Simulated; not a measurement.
**TaRu: a stacking-fault curve and further scans**

Aim: for TaRu, slide the crystal rigidly across a (1 1 1) plane and open the crystal across a (1 0 0) plane.

Method: DFT r2SCAN, scalar-relativistic, plane waves, PAW.

2 further runs of the same task are left out: 2 set aside as unsound or not needed.

**1. Starting point**

The structure is cubic, space group Pm-3m (No. 221). Conventional cell: a = 3.155 Å, b = 3.155 Å, c = 3.155 Å, α = 90.00°, β = 90.00°, γ = 90.00°. Ta (site symmetry m-3m) has 8 Ru at 2.73 Å in its first shell of neighbours. Ru (site symmetry m-3m) is surrounded by 8 Ta at 2.73 Å.

As a file:

```cif
data_structure
_symmetry_space_group_name_H-M 'Pm-3m'
_symmetry_Int_Tables_number 221
_cell_length_a 3.1549
_cell_length_b 3.1549
_cell_length_c 3.1549
_cell_angle_alpha 90.000
_cell_angle_beta 90.000
_cell_angle_gamma 90.000
_cell_volume 31.40
loop_
_atom_site_label
_atom_site_type_symbol
_atom_site_symmetry_multiplicity
_atom_site_Wyckoff_symbol
_atom_site_fract_x
_atom_site_fract_y
_atom_site_fract_z
_atom_site_occupancy
Ta1 Ta 1 b 0.50000 0.50000 0.50000 1
Ru1 Ru 1 a 0.00000 0.00000 0.00000 1
```

It is built from the cell relaxed beforehand with the same method (15.70 Å³/atom).

**2. The reference: the undisturbed cell on the scan's mesh**

Contents of input.yaml:

```yaml
crystal:
  lattice:
    - [-3.1548630357, 3.1548630357, 0.0]
    - [-3.1548630357, 0.0, 3.1548630357]
    - [6.3097260715, 6.3097260715, 6.3097260715]
  atoms:
    - { symbol: Ta, position: [0.6666666667, 0.6666666667, 0.4166666667] }
    - { symbol: Ta, position: [0.0, 0.0, 0.25] }
    - { symbol: Ta, position: [0.3333333333, 0.3333333333, 0.5833333333] }
    - { symbol: Ta, position: [0.6666666667, 0.6666666667, 0.9166666667] }
    - { symbol: Ta, position: [1.0, 1.0, 0.75] }
    - { symbol: Ta, position: [0.3333333333, 0.3333333333, 0.0833333333] }
    - { symbol: Ru, position: [0.0, 0.0, 0.5] }
    - { symbol: Ru, position: [0.3333333333, 0.3333333333, 0.3333333333] }
    - { symbol: Ru, position: [0.6666666667, 0.6666666667, 0.6666666667] }
    - { symbol: Ru, position: [0.0, 1.0, 0.0] }
    - { symbol: Ru, position: [0.3333333333, 0.3333333333, 0.8333333333] }
    - { symbol: Ru, position: [0.6666666667, 0.6666666667, 0.1666666667] }
basis:
  ecutwfc: 500
kpoints:
  mp_grid: { grid: [15, 15, 6] }
hamiltonian:
  xc: r2scan
scf:
  occupations: { method: gaussian, width: 0.15 }
output:
  forces: true
  stress: true
  eigenvalues: true
```

Started as:

```
dft run input.yaml --threads 2 --pin off --max-ram 5120MiB --backend cpu --events-out ev --progress --plain --runs-dir out
```

Standard output, shortened:

```text
Warning: RAYON_NUM_THREADS=2 ignored (pool sized by the plan → 2); use --threads N
[...]
Pseudopotentials: kind: paw
Pseudopotential: Ta, paw, valence charge 13, recommended cutoff 500 eV (meta_gga), Ta.paw
Pseudopotential: Ru, paw, valence charge 16, recommended cutoff 500 eV (meta_gga), Ru.paw
Functional definition: r2SCAN
[...]
Crystal: 12 atoms, lattice volume = 188.405 Å³
Basis set: ecut = 500 eV, 4857 PW (Γ), exchange–correlation on 144×144×320 points (64 copies of the dense FFT grid, shifted against one another)
Bands: 105, of which v1, the nominal top of the filled ones, is band 87 counted from 1 (86 counted from 0)
Symmetry: 72 space group operations
Space group: Pm-3m (ITA 221), of the structure as read, at distance tolerance 5.7e-5 Å
k-points: 146 of 1350
[...]
SCF iter   1: F=—  HF=-95013.903495 eV  |F-HF|=—  |Δ(HF+E_count)|=         —  Δρ=1.01e-2  dr2=7.96e-2  dr2_τ=1.97e-1  ethr=1.77e-3  ⟨swp⟩=4.9  Hψ=50011  notcnv=0
[...]
SCF iter   8: F=-95014.024680 eV  HF=-95014.024680 eV  |F-HF|=3.54e-9  |Δ(HF+E_count)|=   1.16e-8  Δρ=1.65e-6  dr2=6.92e-9  dr2_τ=1.92e-10  ethr=5.75e-11  ⟨swp⟩=8.1  Hψ=52052  notcnv=0
[...]
SCF converged after 8 iterations
Free energy (F): -95014.024680 eV
[...]
E sigma→0 (E₀):  -95013.921186 eV
Entropy (-TS):   -0.206987 eV (-17.249 meV/atom)
Fermi energy:    21.852623 eV
[...]
--- Forces (eV/Å), atoms counted from 1 ---
  atom   1  Ta    -0.00000000    -0.00000000     0.00000000
  atom   2  Ta     0.00000000     0.00000000     0.00000000
  atom   3  Ta    -0.00000000    -0.00000000    -0.00000000
  atom   4  Ta    -0.00000000    -0.00000000     0.00000000
  atom   5  Ta     0.00000000     0.00000000     0.00000000
  atom   6  Ta    -0.00000000    -0.00000000    -0.00000000
  atom   7  Ru     0.00000000    -0.00000000    -0.00000000
  atom   8  Ru    -0.00000000     0.00000000     0.00000000
[...]
--- Stress (GPa, compression-positive) ---
       -0.003962      -0.021242      -0.021242
       -0.021242      -0.003962      -0.021242
       -0.021242      -0.021242      -0.003962
  P = ⅓ Tr σ = -0.0040 GPa (-0.040 kbar)
--- Band table (eV; the first three rows and the last of 146) ---
[...]
```

Run time: 68 s. Hardware: 2 threads of Intel Xeon 6975P-C (Granite Rapids), shared host; peak memory 2.6 GiB.

The cell is repeated 6 times, 12 atoms in all. Reference values: F = -95014.0247 eV; pressure 0.00 GPa; largest force 0.000 eV/Å; gap on the mesh none (metal).

**3. Setting up a stacking-fault curve**

The cut lies on the cell's a–b face, a (1 1 1) plane of area 17.24 Å², between layers 0.91 Å apart (Ru below, Ta above); the cell is 10.9 Å thick. Vector c is tilted by f times 1·a + 1·b (length 7.728 Å) with the atoms' Cartesian places fixed: one unrelaxed fault per cell.

**4. Point f = 0.167**

Contents of input.yaml:

```yaml
crystal:
  lattice:
    - [-3.1548630357, 3.1548630357, 0.0]
    - [-3.1548630357, 0.0, 3.1548630357]
    - [5.2578947354, 6.8356417396, 6.8356417396]
  atoms:
    - { symbol: Ta, position: [0.6041513883, 0.6041513883, 0.3750166667] }
    - { symbol: Ta, position: [-0.034731945, -0.034731945, 0.20835] }
    - { symbol: Ta, position: [0.2430347217, 0.2430347217, 0.5416833333] }
    - { symbol: Ta, position: [0.5208013883, 0.5208013883, 0.8750166667] }
    - { symbol: Ta, position: [0.881918055, 0.881918055, 0.70835] }
    - { symbol: Ta, position: [0.3263847217, 0.3263847217, 0.0416833333] }
    - { symbol: Ru, position: [-0.076406945, -0.076406945, 0.45835] }
    - { symbol: Ru, position: [0.2847097217, 0.2847097217, 0.2916833333] }
    - { symbol: Ru, position: [0.5624763883, 0.5624763883, 0.6250166667] }
    - { symbol: Ru, position: [-0.159756945, 0.840243055, 0.95835] }
    - { symbol: Ru, position: [0.2013597217, 0.2013597217, 0.7916833333] }
    - { symbol: Ru, position: [0.6458263883, 0.6458263883, 0.1250166667] }
basis:
  ecutwfc: 500
kpoints:
  mp_grid: { grid: [15, 15, 6] }
hamiltonian:
  xc: r2scan
scf:
  occupations: { method: gaussian, width: 0.15 }
output:
  forces: true
  stress: true
  eigenvalues: true
  write_density: true
  write_potential: true
  elf: true
  volumetric_format: npy
```

Started as:

```
dft run input.yaml --threads 2 --pin off --max-ram 5120MiB --backend cpu --events-out ev --progress --plain --runs-dir out
```

Standard output, shortened:

```text
Warning: RAYON_NUM_THREADS=2 ignored (pool sized by the plan → 2); use --threads N
[...]
[... 4 set-up lines as earlier in the session ...]
[...]
Crystal: 12 atoms, lattice volume = 188.405 Å³
Basis set: ecut = 500 eV, 4769 PW (Γ), exchange–correlation on 144×144×324 points (64 copies of the dense FFT grid, shifted against one another)
Bands: 105, of which v1, the nominal top of the filled ones, is band 87 counted from 1 (86 counted from 0)
Symmetry: 2 space group operations
Space group: Cm (ITA 8), of the structure as read, at distance tolerance 5.7e-5 Å
k-points: 368 of 1350 (time reversal used)
[...]
SCF converged after 13 iterations
Free energy (F): -95009.726367 eV
[...]
E sigma→0 (E₀):  -95009.669999 eV
Entropy (-TS):   -0.112737 eV (-9.395 meV/atom)
Fermi energy:    21.533336 eV
[...]
--- Forces (eV/Å), atoms counted from 1 ---
  atom   1  Ta    -0.20862122    -0.21744442    -0.21744442
  atom   2  Ta    -1.20768906    -0.58683107    -0.58683107
  atom   3  Ta     0.09638077     0.21116327     0.21116327
  atom   4  Ta    -6.80912884    -0.88151041    -0.88151041
  atom   5  Ta     0.48319417     0.27385886     0.27385886
  atom   6  Ta     7.64037433     2.64913920     2.64913920
  atom   7  Ru    -0.05926358    -0.04426134    -0.04426134
  atom   8  Ru     0.38077767     0.52047511     0.52047511
[...]
--- Stress (GPa, compression-positive) ---
       22.101187       4.915743       4.915743
        4.915742       6.110765      -4.619534
        4.915742      -4.619534       6.110765
  P = ⅓ Tr σ = 11.4409 GPa (114.409 kbar)
--- Band table (eV; the first three rows and the last of 368) ---
[...]
```

Wall time 7.9 min (2 threads of Intel Xeon 6975P-C (Granite Rapids), shared host); peak memory 4.5 GiB.

Axes a, b and c in the maps are those of this run's conventional cell (a, b, c = 7.728, 4.462, 11.004 Å).

Density in a lattice plane of the grid's cell (edges 7.73 and 11.00 Å, at 0.000 of the third edge), which holds Ta and Ru.

Ten even steps from '0' (0.08 e/Å³) to '9' (9.80 e/Å³):
```
0299200011000000
0033001442000000
0000001442002410
0000000110018940
0242000000005620
0433000110000000
0231005950000000
0000005950012200
0000001100033400
2650000000024200
4981001100000000
1420024410000000
0000024410033000
0000001000299200
3410000000165100
4420011000000002
2200179300000000
0000178200131000
0000011001433000
0156200001341000
```
Columns run along the first of these edges and rows up along the second, over one cell in 16 and 20 even steps from the bottom left corner. Atoms in the plane (fractional): Ta at (0.40, 0.38), Ta at (0.03, 0.21), Ta at (0.76, 0.54), Ta at (0.48, 0.88), Ta at (0.12, 0.71), Ta at (0.67, 0.04), Ru at (0.08, 0.46), Ru at (0.72, 0.29), Ru at (0.44, 0.63), Ru at (0.16, 0.96), Ru at (0.80, 0.79), Ru at (0.35, 0.13).

ELF in the same plane.

Ten even steps from '0' (0.04) to '9' (0.75):
```
1765742464331222
2377435848253224
5333426758236852
4232233762358383
2989144335328873
4709233642424433
1895249683432233
3223438694259813
3332524633290743
7982353344198913
8385326613223243
4863285762533352
3334184753478225
2213237423756633
9871543352489534
3382346224233317
9933586724223424
1244577732797341
2323455355709311
1498534555998001
```
Columns run along the first of these edges and rows up along the second, over one cell in 16 and 20 even steps from the bottom left corner. Atoms in the plane (fractional): Ta at (0.40, 0.38), Ta at (0.03, 0.21), Ta at (0.76, 0.54), Ta at (0.48, 0.88), Ta at (0.12, 0.71), Ta at (0.67, 0.04), Ru at (0.08, 0.46), Ru at (0.72, 0.29), Ru at (0.44, 0.63), Ru at (0.16, 0.96), Ru at (0.80, 0.79), Ru at (0.35, 0.13).

Both are smooth fields of the valence electrons: close to the nuclei they are not physical.

The highest ELF values outside the cores: 0.52 between the atoms, 1.5 Å from Ta.

**5. f = 0.333**

Contents of input.yaml:

```yaml
crystal:
  lattice:
    - [-3.1548630357, 3.1548630357, 0.0]
    - [-3.1548630357, 0.0, 3.1548630357]
    - [4.2066943719, 7.3612419213, 7.3612419213]
  atoms:
    - { symbol: Ta, position: [0.5416736117, 0.5416736117, 0.3750166667] }
    - { symbol: Ta, position: [-0.069443055, -0.069443055, 0.20835] }
    - { symbol: Ta, position: [0.1527902783, 0.1527902783, 0.5416833333] }
    - { symbol: Ta, position: [0.3750236117, 0.3750236117, 0.8750166667] }
    - { symbol: Ta, position: [0.763906945, 0.763906945, 0.70835] }
    - { symbol: Ta, position: [0.3194402783, 0.3194402783, 0.0416833333] }
    - { symbol: Ru, position: [-0.152768055, -0.152768055, 0.45835] }
    - { symbol: Ru, position: [0.2361152783, 0.2361152783, 0.2916833333] }
    - { symbol: Ru, position: [0.4583486117, 0.4583486117, 0.6250166667] }
    - { symbol: Ru, position: [-0.319418055, 0.680581945, 0.95835] }
    - { symbol: Ru, position: [0.0694652783, 0.0694652783, 0.7916833333] }
    - { symbol: Ru, position: [0.6249986117, 0.6249986117, 0.1250166667] }
basis:
  ecutwfc: 500
kpoints:
  mp_grid: { grid: [15, 15, 6] }
hamiltonian:
  xc: r2scan
scf:
  occupations: { method: gaussian, width: 0.15 }
output:
  forces: true
  stress: true
  eigenvalues: true
```

Started as:

```
dft run input.yaml --threads 2 --pin off --max-ram 5120MiB --backend cpu --events-out ev --progress --plain --runs-dir out
```

Standard output, shortened:

```text
Warning: RAYON_NUM_THREADS=2 ignored (pool sized by the plan → 2); use --threads N
[...]
[... 4 set-up lines as earlier in the session ...]
[...]
Crystal: 12 atoms, lattice volume = 188.405 Å³
Basis set: ecut = 500 eV, 4773 PW (Γ), exchange–correlation on 144×144×360 points (64 copies of the dense FFT grid, shifted against one another)
Bands: 105, of which v1, the nominal top of the filled ones, is band 87 counted from 1 (86 counted from 0)
[... 2 set-up lines as earlier in the session ...]
k-points: 368 of 1350 (time reversal used)
[...]
SCF converged after 13 iterations
Free energy (F): -94999.538745 eV
[...]
E sigma→0 (E₀):  -94999.466399 eV
Entropy (-TS):   -0.144690 eV (-12.058 meV/atom)
Fermi energy:    21.597086 eV
[...]
--- Forces (eV/Å), atoms counted from 1 ---
  atom   1  Ta    -0.02845528    -0.02869588    -0.02869588
  atom   2  Ta     0.36034200     0.36040992     0.36040992
  atom   3  Ta     0.24244921     0.24243052     0.24243052
  atom   4  Ta   -15.76401566   -15.75794390   -15.75794390
  atom   5  Ta     0.36275962     0.36290585     0.36290585
  atom   6  Ta    16.31824405    16.31378859    16.31378859
  atom   7  Ru     0.22527189     0.22524875     0.22524875
  atom   8  Ru     0.41752401     0.41776449     0.41776449
[...]
--- Stress (GPa, compression-positive) ---
       32.076310      25.544054      25.544054
       25.544054      32.060125      25.535449
       25.544054      25.535449      32.060125
  P = ⅓ Tr σ = 32.0655 GPa (320.655 kbar)
--- Band table (eV; the first three rows and the last of 368) ---
[...]
```

It took 6.4 min on 2 threads of Intel Xeon 6975P-C (Granite Rapids), shared host; peak memory 4.6 GiB.

**6. The scan collected**

```tsv
point	energy above the reference (meV/cell)	pressure (GPa)	largest force (eV/Å)
f = 0.167	4298.3	11.4	8.51
f = 0.333	14485.9	32.1	28.26
```

**7. Zero of the scan**

Contents of input.yaml:

```yaml
crystal:
  lattice:
    - [0.0, -3.1548630357, 0.0]
    - [0.0, 0.0, -3.1548630357]
    - [9.4645891072, 0.0, 0.0]
  atoms:
    - { symbol: Ta, position: [0.5, 0.5, 0.1666666667] }
    - { symbol: Ta, position: [0.5, 0.5, 0.5] }
    - { symbol: Ta, position: [0.5, 0.5, 0.8333333333] }
    - { symbol: Ru, position: [1.0, 0.0, 0.3333333333] }
    - { symbol: Ru, position: [1.0, 0.0, 0.6666666667] }
    - { symbol: Ru, position: [1.0, 0.0, 0.0] }
basis:
  ecutwfc: 500
kpoints:
  mp_grid: { grid: [19, 19, 7] }
hamiltonian:
  xc: r2scan
scf:
  occupations: { method: gaussian, width: 0.15 }
output:
  forces: true
  stress: true
  eigenvalues: true
  write_density: true
  write_potential: true
  elf: true
  volumetric_format: npy
```

Started as:

```
dft run input.yaml --threads 2 --pin off --max-ram 5120MiB --backend cpu --events-out ev --progress --plain --runs-dir out
```

Standard output, shortened:

```text
Warning: RAYON_NUM_THREADS=2 ignored (pool sized by the plan → 2); use --threads N
[...]
[... 4 set-up lines as earlier in the session ...]
[...]
Crystal: 6 atoms, lattice volume = 94.203 Å³
Basis set: ecut = 500 eV, 2383 PW (Γ), exchange–correlation on 96×96×288 points (64 copies of the dense FFT grid, shifted against one another)
Bands: 53, of which v1, the nominal top of the filled ones, is band 44 counted from 1 (43 counted from 0)
Symmetry: 48 space group operations
Space group: Pm-3m (ITA 221), of the structure as read, at distance tolerance 4.6e-5 Å
k-points: 220 of 2527
[...]
SCF iter   1: F=—  HF=-47506.951898 eV  |F-HF|=—  |Δ(HF+E_count)|=         —  Δρ=1.01e-2  dr2=3.88e-2  dr2_τ=9.83e-2  ethr=1.77e-3  ⟨swp⟩=4.8  Hψ=37502  notcnv=0
[...]
SCF iter   7: F=-47507.012564 eV  HF=-47507.012564 eV  |F-HF|=7.62e-8  |Δ(HF+E_count)|=   3.18e-7  Δρ=7.37e-6  dr2=9.55e-8  dr2_τ=6.73e-9  ethr=1.15e-10  ⟨swp⟩=11.0  Hψ=84534  notcnv=0
[...]
SCF converged after 7 iterations
Free energy (F): -47507.012564 eV
[...]
E sigma→0 (E₀):  -47506.960713 eV
Entropy (-TS):   -0.103700 eV (-17.283 meV/atom)
Fermi energy:    21.854021 eV
[...]
--- Forces (eV/Å), atoms counted from 1 ---
  atom   1  Ta    -0.00000000     0.00000000     0.00000000
  atom   2  Ta    -0.00000000     0.00000000    -0.00000000
  atom   3  Ta    -0.00000000     0.00000000    -0.00000000
  atom   4  Ru    -0.00000000    -0.00000000    -0.00000000
  atom   5  Ru    -0.00000000    -0.00000000     0.00000000
  atom   6  Ru     0.00000000     0.00000000     0.00000000
[...]
--- Stress (GPa, compression-positive) ---
        0.037012       0.000000       0.000000
        0.000000      -0.012066      -0.000000
        0.000000      -0.000000      -0.012066
  P = ⅓ Tr σ = 0.0043 GPa (0.043 kbar)
--- Band table (eV; the first three rows and the last of 220) ---
[...]
```

It took 35 s on 2 threads of Intel Xeon 6975P-C (Granite Rapids), shared host; peak memory 1.2 GiB.

Density in a lattice plane of the grid's cell (edges 3.15 and 9.46 Å, at 0.000 of the third edge), which holds Ru.

Ten even steps from '0' (0.24 e/Å³) to '9' (10.05 e/Å³):
```
64000004
00000000
00000000
00000000
10000000
86100016
97100017
32000002
00000000
00000000
00000000
32000002
97100017
86100016
10000000
00000000
00000000
00000000
64000004
97100017
```
Columns run along the first of these edges and rows up along the second, over one cell in 8 and 20 even steps from the bottom left corner. Atoms in the plane (fractional): Ru at (0.00, 0.33), Ru at (0.00, 0.67), Ru at (0.00, 0.00).

ELF in the same plane.

Values, 12 rows by 6 columns:
```
0.40 0.32 0.33 0.47 0.33 0.32
0.39 0.45 0.44 0.36 0.44 0.45
0.40 0.32 0.33 0.47 0.33 0.32
0.14 0.61 0.19 0.39 0.19 0.61
0.40 0.32 0.33 0.47 0.33 0.32
0.39 0.45 0.44 0.36 0.44 0.45
0.40 0.32 0.33 0.47 0.33 0.32
0.14 0.61 0.19 0.39 0.19 0.61
0.40 0.32 0.33 0.47 0.33 0.32
0.39 0.45 0.44 0.36 0.44 0.45
0.40 0.32 0.33 0.47 0.33 0.32
0.14 0.61 0.19 0.39 0.19 0.61
```
Columns run along the first of these edges and rows up along the second, over one cell in 6 and 12 even steps from the bottom left corner. Atoms in the plane (fractional): Ru at (0.00, 0.33), Ru at (0.00, 0.67), Ru at (0.00, 0.00).

Both are smooth fields of the valence electrons: close to the nuclei they are not physical.

Maxima of ELF outside the ion cores: 0.47 between the atoms, 1.8 Å from Ta.

The cell is repeated 3 times, 6 atoms in all. Reference values: F = -47507.0126 eV; pressure 0.00 GPa; largest force 0.000 eV/Å; gap on the mesh none (metal).

**8. The scan: rigid cleavage**

The cut lies on the cell's a–b face, a (1 0 0) plane of area 9.95 Å², between layers 1.58 Å apart (Ru below, Ta above); the cell is 9.5 Å thick. Vector c is lengthened by d along the normal with the atoms' Cartesian places fixed: one unrelaxed cut per cell.

**9. At d = 1.00 Å**

Contents of input.yaml:

```yaml
crystal:
  lattice:
    - [0.0, -3.1548630357, 0.0]
    - [0.0, 0.0, -3.1548630357]
    - [10.4645891072, 0.0, 0.0]
  atoms:
    - { symbol: Ta, position: [0.5, 0.5, 0.0753548952] }
    - { symbol: Ta, position: [0.5, 0.5, 0.3768347721] }
    - { symbol: Ta, position: [0.5, 0.5, 0.678314649] }
    - { symbol: Ru, position: [1.0, 0.0, 0.2260948337] }
    - { symbol: Ru, position: [1.0, 0.0, 0.5275747106] }
    - { symbol: Ru, position: [1.0, 0.0, 0.8290545875] }
basis:
  ecutwfc: 500
kpoints:
  mp_grid: { grid: [19, 19, 7] }
hamiltonian:
  xc: r2scan
scf:
  occupations: { method: gaussian, width: 0.15 }
output:
  forces: true
  stress: true
  eigenvalues: true
```

Started as:

```
dft run input.yaml --threads 2 --pin off --max-ram 5120MiB --backend cpu --events-out ev --progress --plain --runs-dir out
```

Standard output, shortened:

```text
Warning: RAYON_NUM_THREADS=2 ignored (pool sized by the plan → 2); use --threads N
[...]
[... 4 set-up lines as earlier in the session ...]
[...]
Crystal: 6 atoms, lattice volume = 104.156 Å³
Basis set: ecut = 500 eV, 2603 PW (Γ), exchange–correlation on 96×96×320 points (64 copies of the dense FFT grid, shifted against one another)
Bands: 53, of which v1, the nominal top of the filled ones, is band 44 counted from 1 (43 counted from 0)
Symmetry: 8 space group operations
Space group: P4mm (ITA 99), of the structure as read, at distance tolerance 4.7e-5 Å
k-points: 220 of 2527 (time reversal used)
[...]
SCF iter   1: F=—  HF=-47505.797275 eV  |F-HF|=—  |Δ(HF+E_count)|=         —  Δρ=2.63e-2  dr2=5.93e0  dr2_τ=1.47e-1  ethr=1.77e-3  ⟨swp⟩=4.6  Hψ=37570  notcnv=0
[...]
SCF iter  13: F=-47505.640679 eV  HF=-47505.640679 eV  |F-HF|=2.21e-8  |Δ(HF+E_count)|=   1.97e-8  Δρ=4.01e-6  dr2=3.76e-8  dr2_τ=2.65e-9  ethr=1.15e-10  ⟨swp⟩=9.1  Hψ=49008  notcnv=0
[...]
SCF converged after 13 iterations
Free energy (F): -47505.640679 eV
[...]
E sigma→0 (E₀):  -47505.609748 eV
Entropy (-TS):   -0.061862 eV (-10.310 meV/atom)
Fermi energy:    19.104969 eV
[...]
--- Forces (eV/Å), atoms counted from 1 ---
  atom   1  Ta    -2.57757595    -0.00000000     0.00000000
  atom   2  Ta    -0.17644652     0.00000000     0.00000000
  atom   3  Ta     2.94780885     0.00000000     0.00000000
  atom   4  Ru     0.50274816     0.00000000     0.00000000
  atom   5  Ru    -0.22626215     0.00000000     0.00000000
  atom   6  Ru    -0.47020430     0.00000000     0.00000000
[...]
--- Stress (GPa, compression-positive) ---
      -11.444042      -0.000000       0.000000
       -0.000000     -12.915153       0.000000
        0.000000       0.000000     -12.915153
  P = ⅓ Tr σ = -12.4248 GPa (-124.248 kbar)
--- Band table (eV; the first three rows and the last of 220) ---
[...]
```

Run time: 61 s. Hardware: 2 threads of Intel Xeon 6975P-C (Granite Rapids), shared host; peak memory 1.3 GiB.

[end of part 1 of 2]
